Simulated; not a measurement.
# EuO2 under changes of volume

One of the cells (13.609 Å³/atom); the others are scaled copies at fixed shape and fractional positions:

```
CELL_PARAMETERS angstrom
-1.93055 1.93055 2.73861
1.93055 -1.93055 2.73861
1.93055 1.93055 -2.73861
ATOMIC_POSITIONS crystal
Eu 0.50000 0.50000 0.00000
O 0.25000 0.75000 0.50000
O 0.75000 0.25000 0.50000
```

The cell comes from a database or a generator and needn't be the stable form of this composition.

| Property | Result |
| --- | --- |
| Program | unnamed code |
| Functional | PBE |
| Potentials or basis | built-in PAW |
| Cutoff | 420 eV (not typed: the program's choice for these potentials) |
| k mesh | 10 × 10 × 10 |
| Occupations | fermi-dirac, width 0.05 eV |
| Spin | collinear spin, ferromagnetic start |
| Starting moments | [7.0, 0.0, 0.0] μB |

```tsv
volume (Å³/atom)	energy over the lowest point (meV/atom)	pressure (GPa)
12.793	?	?
13.065	6.48	4.8
13.337	0.95	1.9
13.609	0.00	-0.6
13.881	3.18	-2.9
14.154	9.97	-4.9
14.426	20.02	-6.7
```

Question: What does the run at 12.793 Å³/atom give?

Answer: Energy over the lowest point 17.19 meV/atom; pressure 8.0 GPa.

Worked out: A Birch-Murnaghan fit of order 3 (a polynomial in V^(-2/3)) to the other rows has its minimum at 13.53 Å³/atom with B0 = V·E''(V) = 124 GPa and B' = 4.8 at fixed shape and positions, which overstates the stiffness. It gives 17.18 meV/atom at 12.793 Å³/atom, against the run's 17.19, and -dE/dV = 7.9 GPa, against 8.0.

Energies are extrapolated to zero smearing.

Caveats: a cell with one magnetic atom can't hold antiferromagnetic order, which such compounds often take; without U or exact exchange the f levels are misplaced, which can shift volumes.

Cost: 7 timed runs behind this (PBE single point; inputs of 3 atoms) took 5.7 to 9.2 s of wall time each (median 8 s), on 2 threads of Intel Xeon 6975P-C (Granite Rapids). Launch command: `dft run input.yaml --threads 2 --pin off --max-ram 5120MiB --backend cpu --events-out ev --progress --plain --runs-dir out`. The hosts were shared with other jobs. The program was a development build.
